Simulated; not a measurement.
# GeSb2Te4: Ti on a Ge site

What does Ti on a Ge site do to the electrons of GeSb2Te4 (R3m host)? The defect is relaxed in a supercell and its densities are compared with the perfect crystal's.

Computed with an electronic-structure code (DFT PBE, scalar-relativistic, plane waves, PAW, unless a step's input says otherwise).

**1. Starting point**

Symmetry: R3m, No. 160, trigonal system. The conventional cell has a = 4.309 Å, b = 4.309 Å, c = 41.691 Å, α = 90.00°, β = 90.00°, γ = 120.00°. Around Ge (site symmetry 3m) lie 6 Te at 2.86 to 3.32 Å. Around Sb (site symmetry 3m) lie 6 Te at 3.02 to 3.21 Å. Sb (site symmetry 3m) is surrounded by 6 Te at 3.03 to 3.16 Å. Te (site symmetry 3m) has 3 Ge at 2.86 Å in its first shell of neighbours. Around Te (site symmetry 3m) lie 3 Sb at 3.02 Å. Around Te (site symmetry 3m) lie 6 Sb at 3.16 to 3.21 Å. Around Te (site symmetry 3m) lie 3 Sb at 3.03 Å and 3 Ge at 3.32 Å.

Structure file:

```xyz
56
Lattice="8.6189 0.0000 0.0000 -2.1547 -1.2440 -13.8971 0.0000 14.9284 0.0000" Properties=species:S:1:pos:R:3 pbc="T T T"
Ge    4.3095   12.4403   -4.0111
Ge    2.1547    8.7082   -4.0111
Ge    0.0000    4.9761   -4.0111
Ge    6.4642    1.2440   -4.0111
Ge    0.0000   12.4403   -4.0111
Ge    6.4642    8.7082   -4.0111
Ge    4.3095    4.9761   -4.0111
Ge    2.1547    1.2440   -4.0111
Sb    4.3095   12.4403  -10.0117
Sb    2.1547    8.7082  -10.0117
Sb    0.0000    4.9761  -10.0117
Sb    6.4642    1.2440  -10.0117
Sb    0.0000   12.4403  -10.0117
Sb    6.4642    8.7082  -10.0117
Sb    4.3095    4.9761  -10.0117
Sb    2.1547    1.2440  -10.0117
Sb    2.1547   11.1963   -0.0839
Sb    0.0000    7.4642   -0.0839
Sb    6.4642    3.7321   -0.0839
Sb    4.3095    0.0000   -0.0839
Sb    6.4642   11.1963   -0.0839
Sb    4.3095    7.4642   -0.0839
Sb    2.1547    3.7321   -0.0839
Sb    0.0000    0.0000   -0.0839
Te    2.1547   11.1963   -5.4295
Te    0.0000    7.4642   -5.4295
Te    6.4642    3.7321   -5.4295
Te    4.3095    0.0000   -5.4295
Te    6.4642   11.1963   -5.4295
Te    4.3095    7.4642   -5.4295
Te    2.1547    3.7321   -5.4295
Te    0.0000    0.0000   -5.4295
Te    6.4642   13.6844   -8.3036
Te    4.3095    9.9523   -8.3036
Te    2.1547    6.2202   -8.3036
Te    0.0000    2.4881   -8.3036
Te    2.1547   13.6844   -8.3036
Te    0.0000    9.9523   -8.3036
Te    6.4642    6.2202   -8.3036
Te    4.3095    2.4881   -8.3036
Te    2.1547   11.1963  -12.0334
Te    0.0000    7.4642  -12.0334
Te    6.4642    3.7321  -12.0334
Te    4.3095    0.0000  -12.0334
Te    6.4642   11.1963  -12.0334
Te    4.3095    7.4642  -12.0334
Te    2.1547    3.7321  -12.0334
Te    0.0000    0.0000  -12.0334
Te    6.4642   13.6844   -1.8183
Te    4.3095    9.9523   -1.8183
Te    2.1547    6.2202   -1.8183
Te    0.0000    2.4881   -1.8183
Te    2.1547   13.6844   -1.8183
Te    0.0000    9.9523   -1.8183
Te    6.4642    6.2202   -1.8183
Te    4.3095    2.4881   -1.8183
```

The runs take a perfect supercell of 56 atoms; the defect goes to fractional position (0.572, 0.289, 0.857).

**2. The perfect supercell**

Input file input.yaml:

```yaml
crystal:
  lattice:
    - [8.61892, 0.0, -1.0e-06]
    - [-2.15473, -1.244034, -13.897081]
    - [0.0, 14.928408, -1.0e-06]
  atoms:
    - { symbol: Ge, position: [0.572158, 0.288631, 0.857386] }
    - { symbol: Ge, position: [0.322158, 0.288631, 0.607386] }
    - { symbol: Ge, position: [0.072158, 0.288631, 0.357386] }
    - { symbol: Ge, position: [0.822158, 0.288631, 0.107386] }
    - { symbol: Ge, position: [0.072158, 0.288631, 0.857386] }
    - { symbol: Ge, position: [0.822158, 0.288631, 0.607386] }
    - { symbol: Ge, position: [0.572158, 0.288631, 0.357386] }
    - { symbol: Ge, position: [0.322158, 0.288631, 0.107386] }
    - { symbol: Sb, position: [0.680104, 0.720416, 0.893368] }
    - { symbol: Sb, position: [0.430104, 0.720416, 0.643368] }
    - { symbol: Sb, position: [0.180104, 0.720416, 0.393368] }
    - { symbol: Sb, position: [0.930104, 0.720416, 0.143368] }
    - { symbol: Sb, position: [0.180104, 0.720416, 0.893368] }
    - { symbol: Sb, position: [0.930104, 0.720416, 0.643368] }
    - { symbol: Sb, position: [0.680104, 0.720416, 0.393368] }
    - { symbol: Sb, position: [0.430104, 0.720416, 0.143368] }
    - { symbol: Sb, position: [0.251509, 0.006036, 0.750503] }
    - { symbol: Sb, position: [0.001509, 0.006036, 0.500503] }
    - { symbol: Sb, position: [0.751509, 0.006036, 0.250503] }
    - { symbol: Sb, position: [0.501509, 0.006036, 0.000503] }
    - { symbol: Sb, position: [0.751509, 0.006036, 0.750503] }
    - { symbol: Sb, position: [0.501509, 0.006036, 0.500503] }
    - { symbol: Sb, position: [0.251509, 0.006036, 0.250503] }
    - { symbol: Sb, position: [0.001509, 0.006036, 0.000503] }
    - { symbol: Te, position: [0.347673, 0.390692, 0.782558] }
    - { symbol: Te, position: [0.097673, 0.390692, 0.532558] }
    - { symbol: Te, position: [0.847673, 0.390692, 0.282558] }
    - { symbol: Te, position: [0.597673, 0.390692, 0.032558] }
    - { symbol: Te, position: [0.847673, 0.390692, 0.782558] }
    - { symbol: Te, position: [0.597673, 0.390692, 0.532558] }
    - { symbol: Te, position: [0.347673, 0.390692, 0.282558] }
    - { symbol: Te, position: [0.097673, 0.390692, 0.032558] }
    - { symbol: Te, position: [0.899377, 0.597507, 0.966459] }
    - { symbol: Te, position: [0.649377, 0.597507, 0.716459] }
    - { symbol: Te, position: [0.399377, 0.597507, 0.466459] }
    - { symbol: Te, position: [0.149377, 0.597507, 0.216459] }
    - { symbol: Te, position: [0.399377, 0.597507, 0.966459] }
    - { symbol: Te, position: [0.149377, 0.597507, 0.716459] }
    - { symbol: Te, position: [0.899377, 0.597507, 0.466459] }
    - { symbol: Te, position: [0.649377, 0.597507, 0.216459] }
    - { symbol: Te, position: [0.466473, 0.865892, 0.822158] }
    - { symbol: Te, position: [0.216473, 0.865892, 0.572158] }
    - { symbol: Te, position: [0.966473, 0.865892, 0.322158] }
    - { symbol: Te, position: [0.716473, 0.865892, 0.072158] }
    - { symbol: Te, position: [0.966473, 0.865892, 0.822158] }
    - { symbol: Te, position: [0.716473, 0.865892, 0.572158] }
    - { symbol: Te, position: [0.466473, 0.865892, 0.322158] }
    - { symbol: Te, position: [0.216473, 0.865892, 0.072158] }
    - { symbol: Te, position: [0.78271, 0.130839, 0.92757] }
    - { symbol: Te, position: [0.53271, 0.130839, 0.67757] }
    - { symbol: Te, position: [0.28271, 0.130839, 0.42757] }
    - { symbol: Te, position: [0.03271, 0.130839, 0.17757] }
    - { symbol: Te, position: [0.282709, 0.130837, 0.92757] }
    - { symbol: Te, position: [0.032709, 0.130837, 0.67757] }
    - { symbol: Te, position: [0.782709, 0.130837, 0.42757] }
    - { symbol: Te, position: [0.532709, 0.130837, 0.17757] }
basis:
  ecutwfc: 420
  fft_grid_basis: typed
kpoints:
  mp_grid: { grid: [2, 1, 1] }
hamiltonian:
  xc: pbe
  pseudopotentials: { kind: paw }
scf:
  occupations: { method: gaussian, width: 0.05 }
output:
  forces: true
  stress: false
  eigenvalues: true
  bader: false
  write_density: true
  volumetric_format: npy
```

Command:

```
$ dft run input.yaml --threads 8 --pin off --max-ram 16384MiB --backend cpu --events-out ev --progress --plain --runs-dir out
```

What it wrote, cut to the lines that bear on the results:

```text
Warning: the atoms were moved onto the symmetric positions of the space group found under crystal.symmetry.tolerance 1.0e-5 (fractional; no operation is sought that the atoms, as they stand in a round, miss by more than twice it, and no atom is moved by as much as it), and the run uses [...]
Warning: RAYON_NUM_THREADS=8 ignored (pool sized by the plan → 8); use --threads N
[...]
Pseudopotentials: kind: paw
Pseudopotential: Ge, paw, valence charge 14, recommended cutoff 420 eV (normal), Ge.paw
Pseudopotential: Sb, paw, valence charge 15, recommended cutoff 420 eV (normal), Sb.paw
Pseudopotential: Te, paw, valence charge 16, recommended cutoff 420 eV (normal), Te.paw
Functional definition: PBE
[...]
Crystal: 56 atoms, lattice volume = 1788.092 Å³
[...]
k-points: 2
[...]
SCF iter   1: F=—  HF=-361476.331259 eV  |F-HF|=—  |Δ(HF+E_count)|=         —  Δρ=1.73e-3  dr2=1.25e-1  ethr=1.77e-3  ⟨swp⟩=6.0  Hψ=3811  notcnv=0  defer=14
[...]
SCF iter  10: F=-361476.283179 eV  HF=-361476.283179 eV  |F-HF|=1.46e-8  |Δ(HF+E_count)|=   1.13e-7  Δρ=9.07e-7  dr2=2.26e-8  ethr=1.16e-11  ⟨swp⟩=10.5  Hψ=4555  notcnv=0
[...]
SCF converged after 10 iterations
Free energy (F): -361476.283179 eV
[...]
E sigma→0 (E₀):  -361476.283179 eV
Fermi energy:    8.887220 eV
[...]
--- Forces (eV/Å), atoms counted from 1 ---
  atom   1  Ge     0.01583950    -0.03312005    -0.06033515
  atom   2  Ge     0.01583950    -0.03312005    -0.06033515
  atom   3  Ge     0.01583950    -0.03312005    -0.06033515
  atom   4  Ge     0.01583950    -0.03312005    -0.06033515
  atom   5  Ge     0.01583950    -0.03312005    -0.06033515
  atom   6  Ge     0.01583950    -0.03312005    -0.06033515
  atom   7  Ge     0.01583950    -0.03312005    -0.06033515
  atom   8  Ge     0.01583950    -0.03312005    -0.06033515
[...]
--- Band table (eV) ---
[...]
```

Wall time 17 s (8 threads of Intel Xeon 6975P-C (Granite Rapids), shared host); peak memory 7.7 GiB.

**3. Relaxing the defect cell**


input.yaml, as its differences from that of step 2:

```diff
@@ -6,3 +6,3 @@
   atoms:
-    - { symbol: Ge, position: [0.572158, 0.288631, 0.857386] }
+    - { symbol: Ti, position: [0.572135628, 0.2884402399, 0.8546451047], spin: 0.5 }
     - { symbol: Ge, position: [0.322158, 0.288631, 0.607386] }
@@ -30,7 +30,7 @@
     - { symbol: Sb, position: [0.001509, 0.006036, 0.000503] }
-    - { symbol: Te, position: [0.347673, 0.390692, 0.782558] }
+    - { symbol: Te, position: [0.3541847386, 0.3941087119, 0.7843147465], spin: 0.5 }
     - { symbol: Te, position: [0.097673, 0.390692, 0.532558] }
     - { symbol: Te, position: [0.847673, 0.390692, 0.282558] }
-    - { symbol: Te, position: [0.597673, 0.390692, 0.032558] }
-    - { symbol: Te, position: [0.847673, 0.390692, 0.782558] }
+    - { symbol: Te, position: [0.6011049679, 0.3953450053, 0.032411755], spin: 0.5 }
+    - { symbol: Te, position: [0.8445214582, 0.3845347089, 0.7796505802], spin: 0.5 }
     - { symbol: Te, position: [0.597673, 0.390692, 0.532558] }
@@ -62,2 +62,4 @@
     - { symbol: Te, position: [0.532709, 0.130837, 0.17757] }
+magnetization:
+  spin_polarized: true
 basis:
@@ -75,5 +77,10 @@
   stress: false
-  eigenvalues: true
+  eigenvalues: false
   bader: false
-  write_density: true
+  write_density: false
   volumetric_format: npy
+  populations: true
+relax:
+  adjacent_minimum: "off"
+  max_steps: 30
+  f_tol: 0.05
```

Command:

```
$ dft run input.yaml --threads 8 --pin off --max-ram 16384MiB --backend cpu --events-out ev --progress --plain --runs-dir out
```

What it wrote, cut to the lines that bear on the results:

```text
settings of this run that can trade accuracy for cost: output.eigenvalues: false. Do not mix this run's numbers with those of runs without the same settings; the input reference describes each key
Warning: RAYON_NUM_THREADS=8 ignored (pool sized by the plan → 8); use --threads N
[...]
[... 1 set-up line as earlier in the session ...]
Pseudopotential: Ti, paw, valence charge 12, recommended cutoff 420 eV (normal), Ti.paw
[...]
    47     Te     16.1449    -0.0051
    48     Te     16.1030    -0.0183
    49     Te     16.0905    -0.0140
    50     Te     15.9809    -0.0003
    51     Te     15.9924    -0.0023
    52     Te     16.1045    -0.0163
    53     Te     15.9786    -0.0031
    54     Te     15.9850     0.0006
    55     Te     15.9656    -0.0003
  spilling = 0.002546 (of n_electrons = 862.000000)
settings of this run that can trade accuracy for cost: output.eigenvalues: false. Do not mix this run's numbers with those of runs without the same settings; the input reference describes each key
```

Wall time 6.4 min (8 threads of Intel Xeon 6975P-C (Granite Rapids), shared host); peak memory 11 GiB.

| step | energy from step 1 (eV) | largest force component (eV/Å) |
| --- | --- | --- |
| 1 | 0.000 | 0.634 |
| 2 | -0.337 | 0.571 |
| 3 | -0.434 | 0.212 |
| 4 | -0.471 | 0.135 |
| 5 | -0.493 | 0.108 |
| 6 | -0.514 | 0.057 |
| 7 | -0.521 | 0.052 |
| 8 | -0.524 | 0.036 |

[end of part 1 of 4]
